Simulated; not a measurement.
# MgAl2Si2 (P-3m1): relaxation of cell and atoms with PBEsol

Aim: the relaxation of cell and atoms of MgAl2Si2 with PBEsol.

Everything below comes from runs of the program. Logs are shortened: lines on timing, memory, paths and dates and some standing lists are left out, and cuts for length are marked.

### 1 The structure

It takes space group P-3m1 (No. 164, trigonal). The conventional cell has a = 4.083 Å, b = 4.083 Å, c = 6.679 Å, α = 90.00°, β = 90.00°, γ = 120.00°. Si (site symmetry 3m) is surrounded by 4 Al at 2.49 to 2.61 Å and 3 Mg at 2.86 Å. Al (site symmetry 3m) is surrounded by 4 Si at 2.49 to 2.61 Å. Mg (site symmetry -3m) has 6 Si at 2.86 Å as nearest neighbours.

The cell comes from a database or a generator and needn't be the stable form of this composition.

### 2 Relaxation of cell and atoms, PBEsol

The input, input.yaml:

```yaml
crystal:
  lattice:
    - [4.0833765636, 0.0, 0.0]
    - [-2.0416882818, 3.5363078373, 0.0]
    - [0.0, 0.0, 6.679463]
  atoms:
    - { symbol: Si, position: [0.6666666667, 0.3333333333, 0.756335] }
    - { symbol: Si, position: [0.3333333333, 0.6666666667, 0.243665] }
    - { symbol: Al, position: [0.6666666667, 0.3333333333, 0.365298] }
    - { symbol: Al, position: [0.3333333333, 0.6666666667, 0.634702] }
    - { symbol: Mg, position: [0.0, 0.0, 0.0] }
hamiltonian:
  xc: pbesol
  pseudopotentials: { kind: paw }
kpoints:
  mp_grid: { grid: [8, 8, 4] }
scf:
  occupations: { method: fermi_dirac, width: 0.05 }
output:
  forces: true
  stress: true
  eigenvalues: true
  write_density: true
  write_potential: true
  elf: true
  volumetric_format: npy
relax:
  f_tol: 0.01
  max_steps: 40
  cell: { stress_tol: 0.05 }
```

Potentials or basis: built-in PAW.

Started as:

```console
$ dft run input.yaml --threads 2 --pin off --max-ram 5632MiB --backend cpu --events-out ev --progress --plain --runs-dir out
```

The program printed:

```text
Warning: RAYON_NUM_THREADS=2 ignored (pool sized by the plan → 2); use --threads N
Engine: dft, x86_64-unknown-linux-gnu
Pseudopotentials: kind: paw
Pseudopotential: Si, paw, valence charge 4, recommended cutoff 420 eV (normal), Si.paw
Pseudopotential: Al, paw, valence charge 3, recommended cutoff 420 eV (normal), Al.paw
Pseudopotential: Mg, paw, valence charge 10, recommended cutoff 420 eV (normal), Mg.paw
Functional definition: PBEsol
  exchange = pbesol_x
  correlation = pbesol_c
Crystal: 5 atoms, lattice volume = 96.452 Å³
Basis set: ecut = 420 eV, 1859 PW (Γ), exchange–correlation on 60×60×90 points (8 copies of the dense FFT grid, shifted against one another)
Bands: 17, of which v1, the nominal top of the filled ones, is band 12 counted from 1 (11 counted from 0)
Symmetry: 12 space group operations
Space group: P-3m1 (ITA 164), of the structure as read, at distance tolerance 4.6e-5 Å
k-points: 35 of 256
Non-local potential: Si, projectors of the file, l = 0: 2, l = 1: 2, l = 2: 2
Non-local potential: Al, projectors of the file, l = 0: 2, l = 1: 2, l = 2: 1
Non-local potential: Mg, projectors of the file, l = 0: 3, l = 1: 2, l = 2: 1
PAW form: soft (Blöchl's): semilocal exchange-correlation on the pseudo side does not see the compensation charge
PAW frozen core: Si, regenerated for the run's functional, and the local potential with it (the file was generated under x = pbe(κ = 0.804, μ = 0.2195149727645171), c = pbe(β = 0.06672455060314922))
PAW frozen core: Al, regenerated for the run's functional, and the local potential with it (the file was generated under x = pbe(κ = 0.804, μ = 0.2195149727645171), c = pbe(β = 0.06672455060314922))
PAW frozen core: Mg, regenerated for the run's functional, and the local potential with it (the file was generated under x = pbe(κ = 0.804, μ = 0.2195149727645171), c = pbe(β = 0.06672455060314922))
PAW one-centre angular grid: Si, 110 points (default); XC on 64 Gauss nodes
PAW one-centre angular grid: Al, 110 points (default); XC on 64 Gauss nodes
PAW one-centre angular grid: Mg, 110 points (default); XC on 64 Gauss nodes
Initial density: superposition of atomic densities (neutral atoms: chi_scale 0, normalization atom), corrected by the library's trained network
Initial wavefunctions: pseudopotential atomic-orbital guess
Functional: x = pbesol(κ = 0.804, μ = 0.12345679012345678), c = pbesol(β = 0.046)
SCF iter   1: F=—  HF=-4204.183231 eV  |F-HF|=—  |Δ(HF+E_count)|=         —  Δρ=3.54e-3  dr2=1.97e-2  ethr=1.77e-3  ⟨swp⟩=6.8  Hψ=3646  notcnv=0
preconditioner: auto → Resta (q_TF=auto, 2.164 Å⁻¹)  ε∞=5.8  [insulator: Δε(μ)=0.122 eV  Ē_g=6.902 eV  σ=0.050 eV  W_gap=0.53  n_scr=22 (ndim 8)  ℏωp=15.1 eV  f_vac=0.000  D(μ)=0.93/eV (n_scr^D=2)  ε∞_Penn≈5.8]
SCF iter   2: F=—  HF=-4204.178802 eV  |F-HF|=—  |Δ(HF+E_count)|=   4.43e-3  Δρ=1.99e-3  dr2=5.97e-3  ethr=8.23e-5  ⟨swp⟩=1.1  Hψ=882  notcnv=0
preconditioner: auto → Kerker (q_TF=auto, 2.164 Å⁻¹)  [metal: Δε(μ)=0.111 eV  Ē_g=6.909 eV  σ=0.050 eV  W_gap=0.48  n_scr=22 (ndim 8)  ℏωp=15.1 eV  f_vac=0.000  D(μ)=0.95/eV (n_scr^D=2)]
SCF iter   3: F=—  HF=-4204.177544 eV  |F-HF|=—  |Δ(HF+E_count)|=   1.26e-3  Δρ=4.46e-4  dr2=1.96e-4  ethr=2.49e-5  ⟨swp⟩=2.4  Hψ=924  notcnv=0
SCF iter   4: F=—  HF=-4204.177506 eV  |F-HF|=—  |Δ(HF+E_count)|=   3.81e-5  Δρ=2.07e-4  dr2=4.54e-5  ethr=8.16e-7  ⟨swp⟩=2.4  Hψ=984  notcnv=0
SCF iter   5: F=—  HF=-4204.177583 eV  |F-HF|=—  |Δ(HF+E_count)|=   7.72e-5  Δρ=7.57e-5  dr2=8.42e-6  ethr=1.89e-7  ⟨swp⟩=2.0  Hψ=731  notcnv=0
SCF iter   6: F=—  HF=-4204.177581 eV  |F-HF|=—  |Δ(HF+E_count)|=   1.84e-6  Δρ=1.66e-5  dr2=7.99e-7  ethr=3.51e-8  ⟨swp⟩=2.4  Hψ=990  notcnv=0
SCF iter   7: F=-4204.177581 eV  HF=-4204.177581 eV  |F-HF|=2.51e-8  |Δ(HF+E_count)|=   2.10e-8  Δρ=3.79e-6  dr2=4.05e-8  ethr=4.17e-10  ⟨swp⟩=7.3  Hψ=3775  notcnv=0
SCF 1 converged in 7 iterations: F = -4204.177581 eV  dr2 = 4.05e-8
relax step   1: F+E_penalty+E_count = -4204.17758107 eV  Δ(F+E_penalty+E_count) = +0.000e0 eV  max|allowed force component| = 4.907e-2 eV/Å  Δτ_max = 0.0000 Å  P = -1.481 GPa  Ω = 96.452 Å³  (7 SCF iters, dr2 threshold 1.00e-7 eV, accepted)
Crystal: 5 atoms, lattice volume = 93.582 Å³
Basis set: ecut = 420 eV, 1809 PW (Γ), exchange–correlation on 60×60×90 points (8 copies of the dense FFT grid, shifted against one another)
Initial density: handed on by an earlier stage of this run
Initial wavefunctions: those handed on with the density
iter 1 solved again at ethr=1.73e-5 eV; its pass at ethr=3.10e-3 eV (dr2=4.15e-3 eV) is discarded
SCF iter   1: F=—  HF=-4204.192249 eV  |F-HF|=—  |Δ(HF+E_count)|=         —  Δρ=1.20e-3  dr2=4.16e-3  ethr=1.73e-5  ⟨swp⟩=1.0  Hψ=3988  notcnv=0
preconditioner: auto → Resta (q_TF=auto, 2.175 Å⁻¹)  ε∞=5.8  [insulator: Δε(μ)=0.125 eV  Ē_g=7.013 eV  σ=0.050 eV  W_gap=0.54  n_scr=22 (ndim 8)  ℏωp=15.4 eV  f_vac=0.000  D(μ)=0.84/eV (n_scr^D=2)  ε∞_Penn≈5.8]
SCF iter   2: F=—  HF=-4204.191378 eV  |F-HF|=—  |Δ(HF+E_count)|=   8.71e-4  Δρ=6.48e-4  dr2=7.79e-4  ethr=1.73e-5  ⟨swp⟩=1.4  Hψ=621  notcnv=0
SCF iter   3: F=—  HF=-4204.191177 eV  |F-HF|=—  |Δ(HF+E_count)|=   2.01e-4  Δρ=1.44e-4  dr2=2.69e-5  ethr=3.24e-6  ⟨swp⟩=2.1  Hψ=753  notcnv=0
SCF iter   4: F=—  HF=-4204.191222 eV  |F-HF|=—  |Δ(HF+E_count)|=   4.53e-5  Δρ=2.41e-5  dr2=9.79e-7  ethr=1.12e-7  ⟨swp⟩=2.3  Hψ=843  notcnv=0
SCF iter   5: F=-4204.191222 eV  HF=-4204.191223 eV  |F-HF|=4.40e-8  |Δ(HF+E_count)|=   1.41e-7  Δρ=8.36e-6  dr2=7.59e-8  ethr=2.08e-9  ⟨swp⟩=10.2  Hψ=4358  notcnv=0
SCF 2 converged in 5 iterations: F = -4204.191222 eV  dr2 = 7.59e-8
relax step   2: F+E_penalty+E_count = -4204.19122249 eV  Δ(F+E_penalty+E_count) = -1.364e-2 eV  max|allowed force component| = 4.979e-2 eV/Å  Δτ_max = 0.0334 Å  P = +0.181 GPa  Ω = 93.582 Å³  energy of the carried Pulay correction = +4.854e-4 eV  (5 SCF iters, dr2 threshold 5.00e-7 eV, accepted)
Crystal: 5 atoms, lattice volume = 93.943 Å³
Basis set: ecut = 420 eV, 1811 PW (Γ), exchange–correlation on 60×60×90 points (8 copies of the dense FFT grid, shifted against one another)
iter 1 solved again at ethr=4.85e-6 eV; its pass at ethr=3.10e-3 eV (dr2=1.16e-3 eV) is discarded
SCF iter   1: F=—  HF=-4204.192321 eV  |F-HF|=—  |Δ(HF+E_count)|=         —  Δρ=5.33e-4  dr2=1.20e-3  ethr=4.85e-6  ⟨swp⟩=2.7  Hψ=3899  notcnv=0
preconditioner: auto → Resta (q_TF=auto, 2.173 Å⁻¹)  ε∞=5.8  [insulator: Δε(μ)=0.124 eV  Ē_g=7.004 eV  σ=0.050 eV  W_gap=0.54  n_scr=22 (ndim 8)  ℏωp=15.3 eV  f_vac=0.000  D(μ)=0.83/eV (n_scr^D=2)  ε∞_Penn≈5.8]
SCF iter   2: F=—  HF=-4204.192111 eV  |F-HF|=—  |Δ(HF+E_count)|=   2.10e-4  Δρ=2.49e-4  dr2=1.34e-4  ethr=4.85e-6  ⟨swp⟩=2.0  Hψ=676  notcnv=0
SCF iter   3: F=—  HF=-4204.192141 eV  |F-HF|=—  |Δ(HF+E_count)|=   3.02e-5  Δρ=7.97e-5  dr2=5.37e-6  ethr=5.58e-7  ⟨swp⟩=2.0  Hψ=715  notcnv=0
SCF iter   4: F=-4204.192141 eV  HF=-4204.192141 eV  |F-HF|=1.84e-8  |Δ(HF+E_count)|=   5.00e-7  Δρ=6.06e-6  dr2=3.83e-8  ethr=6.46e-10  ⟨swp⟩=7.6  Hψ=4178  notcnv=0
SCF 3 converged in 4 iterations: F = -4204.192141 eV  dr2 = 3.83e-8
relax step   3: F+E_penalty+E_count = -4204.19214060 eV  Δ(F+E_penalty+E_count) = -9.181e-4 eV  max|allowed force component| = 7.541e-3 eV/Å  Δτ_max = 0.0105 Å  P = +0.052 GPa  Ω = 93.943 Å³  energy of the carried Pulay correction = +4.234e-4 eV  (4 SCF iters, dr2 threshold 1.55e-7 eV, accepted)
Crystal: 5 atoms, lattice volume = 93.978 Å³
iter 1 solved again at ethr=1.22e-7 eV; its pass at ethr=3.10e-3 eV (dr2=2.93e-5 eV) is discarded
SCF iter   1: F=—  HF=-4204.192149 eV  |F-HF|=—  |Δ(HF+E_count)|=         —  Δρ=1.08e-4  dr2=3.11e-5  ethr=1.22e-7  ⟨swp⟩=2.0  Hψ=3798  notcnv=0
preconditioner: auto → Resta (q_TF=auto, 2.173 Å⁻¹)  ε∞=5.8  [insulator: Δε(μ)=0.124 eV  Ē_g=7.001 eV  σ=0.050 eV  W_gap=0.54  n_scr=22 (ndim 8)  ℏωp=15.3 eV  f_vac=0.000  D(μ)=0.83/eV (n_scr^D=2)  ε∞_Penn≈5.8]
SCF iter   2: F=—  HF=-4204.192201 eV  |F-HF|=—  |Δ(HF+E_count)|=   5.20e-5  Δρ=5.68e-5  dr2=5.18e-6  ethr=1.22e-7  ⟨swp⟩=1.9  Hψ=654  notcnv=0
SCF iter   3: F=—  HF=-4204.192197 eV  |F-HF|=—  |Δ(HF+E_count)|=   3.71e-6  Δρ=1.39e-5  dr2=2.16e-7  ethr=2.16e-8  ⟨swp⟩=2.1  Hψ=727  notcnv=0
SCF iter   4: F=-4204.192197 eV  HF=-4204.192197 eV  |F-HF|=7.80e-10  |Δ(HF+E_count)|=   3.25e-8  Δρ=1.98e-6  dr2=3.62e-9  ethr=1.09e-10  ⟨swp⟩=8.6  Hψ=3465  notcnv=0
SCF 4 converged in 4 iterations: F = -4204.192197 eV  dr2 = 3.62e-9
relax step   4: F+E_penalty+E_count = -4204.19219684 eV  Δ(F+E_penalty+E_count) = -5.624e-5 eV  max|allowed force component| = 2.245e-3 eV/Å  Δτ_max = 0.0019 Å  P = -0.005 GPa  Ω = 93.978 Å³  energy of the carried Pulay correction = +4.175e-4 eV  (4 SCF iters, dr2 threshold 2.61e-8 eV, accepted)
Initial wavefunctions: pseudopotential atomic-orbital guess (no wavefunctions were taken with the density)
iter 1 solved again at ethr=2.37e-7 eV; its pass at ethr=3.10e-3 eV (dr2=5.68e-5 eV) is discarded
SCF iter   1: F=—  HF=-4204.191770 eV  |F-HF|=—  |Δ(HF+E_count)|=         —  Δρ=1.49e-5  dr2=2.33e-8  ethr=2.37e-7  ⟨swp⟩=2.8  Hψ=5043  notcnv=0
eigensolver tolerance schedule: the retry pair's looser diagonalisation over-reported the residual by 2441.67 of it (diagonalisation noise at 0.23 of the residual, at the tolerance the schedule requests for it); recorded, not acted on — ethr = c·dr2/N_el stays at c = 1.0e-1
SCF iter   2: F=—  HF=-4204.191828 eV  |F-HF|=—  |Δ(HF+E_count)|=   5.71e-5  Δρ=7.72e-6  dr2=6.86e-9  ethr=9.69e-11  ⟨swp⟩=3.0  Hψ=1193  notcnv=0
SCF iter   3: F=—  HF=-4204.191828 eV  |F-HF|=—  |Δ(HF+E_count)|=   3.75e-8  Δρ=1.13e-6  dr2=4.93e-10  ethr=2.86e-11  ⟨swp⟩=2.1  Hψ=803  notcnv=0
SCF iter   4: F=—  HF=-4204.191828 eV  |F-HF|=—  |Δ(HF+E_count)|=  6.88e-10  Δρ=2.47e-7  dr2=6.53e-11  ethr=2.05e-12  ⟨swp⟩=2.4  Hψ=807  notcnv=0
SCF iter   5: F=-4204.191828 eV  HF=-4204.191828 eV  |F-HF|=9.09e-13  |Δ(HF+E_count)|=  7.28e-12  Δρ=5.20e-8  dr2=3.06e-12  ethr=1.00e-12  ⟨swp⟩=5.8  Hψ=2502  notcnv=0
SCF 5 converged in 5 iterations: F = -4204.191828 eV  dr2 = 3.06e-12
relax step   5: F+E_penalty+E_count = -4204.19182755 eV  Δ(F+E_penalty+E_count) = +3.693e-4 eV  max|allowed force component| = 2.235e-3 eV/Å  Δτ_max = 0.0000 Å  P = -0.012 GPa  Ω = 93.978 Å³  stress off target by 1.28e-2 GPa  SCF on the basis re-selected at this cell (its energy is not comparable with the rows above)  (5 SCF iters)
basis re-selected at this cell: Δ(F+E_penalty+E_count) = +3.693e-4 eV, ΔP = -0.007 GPa vs the last step (what re-selecting the basis moved, of the pressure what is left beyond the Pulay correction that the steps carried, after the strain that the cell walked since its last selection, with what the two solves' SCF thresholds leave and, on support functions, any second-order correction that the steps lacked; it is no measure of the basis error at this ecutwfc). This SCF's stress stands 1.28e-2 GPa from its target on what of the cell is left free (relax.cell.stress_tol is 5.00e-2 GPa) and its largest allowed force component is 2.24e-3 eV/Å (relax.f_tol is 1.00e-2 eV/Å): within both
SCF converged after 5 iterations
Free energy (F): -4204.191828 eV
Harris-Foulkes:  -4204.191828 eV  (|F-HF|=9.09e-13)
Internal energy: -4204.184556 eV  (E = F + TS)
E sigma→0 (E₀):  -4204.188192 eV
Entropy (-TS):   -0.007271 eV (-1.454 meV/atom)
Fermi energy:    6.843491 eV
--- Per-component energies (eV) ---
  E_band       = -317.877113
  E_kinetic    = 201.752192
  E_local      = -1891.409534  (includes V_loc(G=0)·N_el)
  E_nonlocal   = 169.573786
  E_hartree    = 715.393762
  E_xc         = -216.673533
  E_vxc        = -188.947129  (∫ρ·V_xc dr)
  E_paw        = -2188.926900  (= ΣΔE_a)
  E_vpaw       = -39.633972  (= ΣTr[D̂ρ^β])
  E_aug_tail   = 0.000002  (compensation charges beyond the density's cutoff)
  E_ewald      = -994.054592
  E_core_change = 0.160262  (= ΣΔE_core)
  E_smearing   = -0.007271  (= −TS)
  E_closure    = 0.000000  (closes the sum)
  Σ components = -4204.191828   (vs F -4204.191828, Δ=0.00e0)
--- Forces (eV/Å), atoms counted from 1 ---
  atom   1  Si    -0.00000000    -0.00000000     0.00160884
  atom   2  Si     0.00000000     0.00000000    -0.00160884
  atom   3  Al    -0.00000000    -0.00000000     0.00223531
  atom   4  Al     0.00000000     0.00000000    -0.00223531
  atom   5  Mg     0.00000000     0.00000000     0.00000000
  max |Σ_I F_I| component: 9.25e-18 eV/Å
--- Stress (GPa, compression-positive) ---
       -0.010973       0.000000       0.000000
        0.000000      -0.010973      -0.000000
        0.000000      -0.000000      -0.012786
  P = ⅓ Tr σ = -0.0116 GPa (-0.116 kbar)
--- Band table (eV; the first three rows and the last of 35) ---
  k-point 0: bands = ["-69.1204", "-36.0688", "-36.0590", "-36.0590", "-4.2063", "-1.8273", "0.6627", "5.6094", "5.6094", "7.0579", "7.1191", "7.1191", "8.0827", "9.1096", "9.1096", "9.7662", "10.2427"]
  k-point 1: bands = ["-69.1204", "-36.0688", "-36.0590", "-36.0590", "-4.0489", "-2.3869", "1.6143", "5.7173", "5.7173", "5.7977", "6.9313", "6.9313", "7.8404", "9.0869", "9.0869", "9.4896", "10.0568"]
  k-point 2: bands = ["-69.1204", "-36.0688", "-36.0590", "-36.0590", "-3.7930", "-2.9205", "3.2026", "3.9198", "5.8695", "5.8695", "6.6930", "6.6930", "8.0110", "9.0286", "9.3966", "9.3966", "9.4300"]
  k-point 34: bands = ["-69.1204", "-36.0687", "-36.0601", "-36.0598", "-1.4682", "-1.1122", "0.8331", "1.1102", "2.4788", "2.9109", "5.5533", "5.8059", "7.9653", "8.2248", "9.3283", "9.8669", "10.4622"]
--- Relaxed structure (4 steps of the walk, 4 accepted, 1 SCFs on fresh bases) ---
  F+E_penalty+E_count = -4204.19182755 eV   max|allowed force component| = 2.235e-3 eV/Å   (the final SCF, on the basis selected at the relaxed cell)
  cell:  # Å, volume = 93.9779 Å³
    - [4.0611058800858855, 5.487479125344186e-33, 1.9434821902260658e-33]
    - [-2.0305529400429427, 3.517020859612737, -2.6683075581781294e-18]
    - [3.366094200176297e-33, -5.039963268890681e-18, 6.579704845516241]
  atoms:
    - { symbol: Si, position: [0.6666666666666666, 0.3333333333333333, 0.7601049429247555] }
    - { symbol: Si, position: [0.3333333333333333, 0.6666666666666666, 0.23989505707524458] }
    - { symbol: Al, position: [0.6666666666666666, 0.3333333333333333, 0.36612224866528714] }
    - { symbol: Al, position: [0.3333333333333333, 0.6666666666666666, 0.6338777513347128] }
    - { symbol: Mg, position: [-3.7864042362447097e-35, -9.303857223514837e-36, -1.947825157475392e-20] }
```

Run time: 7.9 s. Hardware: 2 threads of AMD EPYC 7R43 (Zen 3), shared host; peak memory 0.44 GiB.

What came out:

| Property | Result |
| --- | --- |
| Free energy | -4204.1918 eV |
| Relaxed volume | 18.80 Å³/atom |
| Relaxed cell | a = 4.061 Å, b = 4.061 Å, c = 6.580 Å, α = 90.00°, β = 90.00°, γ = 120.00° |
| Space group after relaxing (to 0.05 Å) | P-3m1 (No. 164) |
| Energy gained by relaxing | 2.8 meV/atom |
| Ionic steps | 5 |
| Pressure after relaxing | 0.0 GPa |
| Band gap on the k mesh | none (metal or under the smearing width) |

Forces in eV/Å, atoms in the order of the input:
```
Si   0.000  0.000  0.002
Si   0.000  0.000 -0.002
Al   0.000  0.000  0.002
Al   0.000  0.000 -0.002
Mg   0.000  0.000  0.000
```

Step by step:
```csv
step,energy change (eV),largest force (eV/Å),volume (Å³)
1,0.0000,0.0491,96.45
2,-0.0136,0.0498,93.58
3,-0.0146,0.0075,93.94
4,-0.0146,0.0022,93.98
5,-0.0142,0.0022,93.98
```

Final structure:
```yaml
crystal:
  lattice:
    - [4.06111, 0.00000, 0.00000]
    - [-2.03055, 3.51702, 0.00000]
    - [0.00000, 0.00000, 6.57970]
  atoms:
    - { symbol: Si, position: [0.66667, 0.33333, 0.76010] }
    - { symbol: Si, position: [0.33333, 0.66667, 0.23990] }
    - { symbol: Al, position: [0.66667, 0.33333, 0.36612] }
    - { symbol: Al, position: [0.33333, 0.66667, 0.63388] }
    - { symbol: Mg, position: [0.00000, 0.00000, 0.00000] }
```

Levels at points of the mesh, in eV from the Fermi level:
| k point | band 8 | band 9 | band 10 | band 11 | band 12 | band 13 | band 14 | band 15 | band 16 | band 17 |
| --- | --- | --- | --- | --- | --- | --- | --- | --- | --- | --- |
| (0.00, 0.00, 0.00) | -1.23 | -1.23 | 0.21 | 0.28 | 0.28 | 1.24 | 2.27 | 2.27 | 2.92 | 3.40 |
| (0.00, 0.00, -0.50) | -2.92 | -0.97 | -0.97 | -0.15 | -0.15 | 1.17 | 2.19 | 2.55 | 2.55 | 2.59 |
| (0.00, -0.50, 0.00) | -4.83 | -3.96 | -2.90 | -2.76 | -0.83 | -0.28 | 1.97 | 2.41 | 2.41 | 4.80 |
| (0.00, -0.50, -0.50) | -5.97 | -2.41 | -1.79 | -1.63 | -1.49 | 0.45 | 0.46 | 0.82 | 1.45 | 4.51 |

Caveat: the plane-wave basis is chosen anew once the cell has moved, so the energies of steps on either side of that aren't comparable; the PAW data sets come from PBE, with cores solved anew for the run's functional, which leaves a small shift of forces and pressure.

### 3 The reference run

An earlier run on the cell as given: functional PBEsol; potentials or basis built-in PAW; cutoff 420 eV (not typed: the program's choice for these potentials); k mesh 8 × 8 × 4; occupations fermi-dirac, width 0.05 eV; no spin polarisation.

* Pressure: -1.5 GPa
* Largest force: 0.049 eV/Å
* Band gap on the k mesh: none (metal or under the smearing width)
